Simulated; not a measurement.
# Li3YBi2: a trial structure relaxed

Aim: relax Li3YBi2 from this start, structure listed in a database for this formula (P-3m1, No. 164), and see where it ends.

Method: DFT r2SCAN, scalar-relativistic, plane waves, PAW.

**1. Starting point**

The structure is trigonal, space group P-3m1 (No. 164). Conventional cell: a = 4.638 Å, b = 4.638 Å, c = 7.324 Å, α = 90.00°, β = 90.00°, γ = 120.00°. Li (site symmetry 3m) has 4 Bi at 2.78 to 2.94 Å and 3 Li at 2.89 Å in its first shell of neighbours. Around Li (site symmetry -3m) lie 6 Li at 2.89 Å and 6 Bi at 3.25 Å. Y (site symmetry -3m) is surrounded by 6 Bi at 3.23 Å and 8 Li at 3.66 to 3.71 Å. Around Bi (site symmetry 3m) lie 7 Li at 2.78 to 3.25 Å and 3 Y at 3.23 Å.

As a file:

```
Li Y Bi
1.0
     4.63800    0.00000    0.00000
    -2.31900    4.01663    0.00000
     0.00000    0.00000    7.32432
Li Y Bi
3 1 2
Direct
  0.66667 0.33333 0.35094
  0.33333 0.66667 0.64906
  0.00000 0.00000 0.50000
  0.00000 0.00000 0.00000
  0.66667 0.33333 0.75259
  0.33333 0.66667 0.24741
```

**2. A first look at the start**

input.yaml

```yaml
crystal:
  lattice:
    - [4.6380043943, 0.0, 0.0]
    - [-2.3190021971, 4.0166296283, 0.0]
    - [0.0, 0.0, 7.3243246276]
  atoms:
    - { symbol: Li, position: [0.66666667, 0.33333333, 0.35093707] }
    - { symbol: Li, position: [0.33333333, 0.66666667, 0.64906293] }
    - { symbol: Li, position: [0.0, 0.0, 0.5] }
    - { symbol: "Y", position: [0.0, 0.0, 0.0] }
    - { symbol: Bi, position: [0.66666667, 0.33333333, 0.7525866] }
    - { symbol: Bi, position: [0.33333333, 0.66666667, 0.2474134] }
basis:
  ecutwfc: 500
kpoints:
  mp_grid: { grid: [6, 6, 4] }
hamiltonian:
  xc: r2scan
scf:
  occupations: { method: gaussian, width: 0.1 }
  lower_state_search: "off"
output:
  forces: true
  stress: true
  eigenvalues: true
```

Command:

```
$ dft run input.yaml --threads 1 --pin off --max-ram 2560MiB --backend cpu --events-out ev --progress --plain --runs-dir out
```

Standard output, shortened:

```text
Warning: RAYON_NUM_THREADS=1 ignored (pool sized by the plan → 1); use --threads N
[...]
Pseudopotentials: kind: paw
Pseudopotential: Li, paw, valence charge 3, recommended cutoff 500 eV (meta_gga), Li.paw
Pseudopotential: Y, paw, valence charge 11, recommended cutoff 500 eV (meta_gga), Y.paw
Pseudopotential: Bi, paw, valence charge 15, recommended cutoff 500 eV (meta_gga), Bi.paw
Functional definition: r2SCAN
[...]
Crystal: 6 atoms, lattice volume = 136.446 Å³
Basis set: ecut = 500 eV, 3453 PW (Γ), exchange–correlation on 144×144×216 points (64 copies of the dense FFT grid, shifted against one another)
Bands: 31, of which v1, the nominal top of the filled ones, is band 25 counted from 1 (24 counted from 0)
Symmetry: 12 space group operations
Space group: P-3m1 (ITA 164), of the structure as read, at distance tolerance 5.1e-5 Å
k-points: 24 of 144
[...]
SCF iter   1: F=-29302.077471 eV  HF=-29302.017997 eV  |F-HF|=5.95e-2  |Δ(HF+E_count)|=         —  Δρ=4.78e-3  dr2=6.62e-2  dr2_τ=1.20e-2  ethr=1.77e-3  ⟨swp⟩=6.5  Hψ=3653  notcnv=0
[...]
SCF iter   7: F=-29302.115088 eV  HF=-29302.115088 eV  |F-HF|=9.53e-10  |Δ(HF+E_count)|=   3.36e-7  Δρ=5.61e-6  dr2=8.28e-8  dr2_τ=1.46e-9  ethr=2.00e-10  ⟨swp⟩=8.8  Hψ=3548  notcnv=0
[...]
SCF converged after 7 iterations
Free energy (F): -29302.115088 eV
[...]
E sigma→0 (E₀):  -29302.114462 eV
Entropy (-TS):   -0.001252 eV (-0.209 meV/atom)
Fermi energy:    8.662248 eV
[...]
--- Forces (eV/Å), atoms counted from 1 ---
  atom   1  Li     0.00000000     0.00000000     0.00763003
  atom   2  Li    -0.00000000    -0.00000000    -0.00763003
  atom   3  Li     0.00000000    -0.00000000     0.00000000
  atom   4  Y     -0.00000000    -0.00000000     0.00000000
  atom   5  Bi    -0.00000000    -0.00000000     0.00645598
  atom   6  Bi     0.00000000     0.00000000    -0.00645598
[...]
--- Stress (GPa, compression-positive) ---
       -0.075781      -0.000000       0.000000
       -0.000000      -0.075781      -0.000000
        0.000000      -0.000000      -0.129322
  P = ⅓ Tr σ = -0.0936 GPa (-0.936 kbar)
--- Band table (eV; the first three rows and the last of 24) ---
[...]
```

Wall time 16 s (1 thread of Arm Neoverse V1, shared host); peak memory 0.73 GiB.

The probe gives pressure -0.1 GPa, largest force 0.01 eV/Å, gap on this mesh none (metal). By this gap the next run takes a mesh of 12×12×6.

(Part 1 of 2 ends here.)
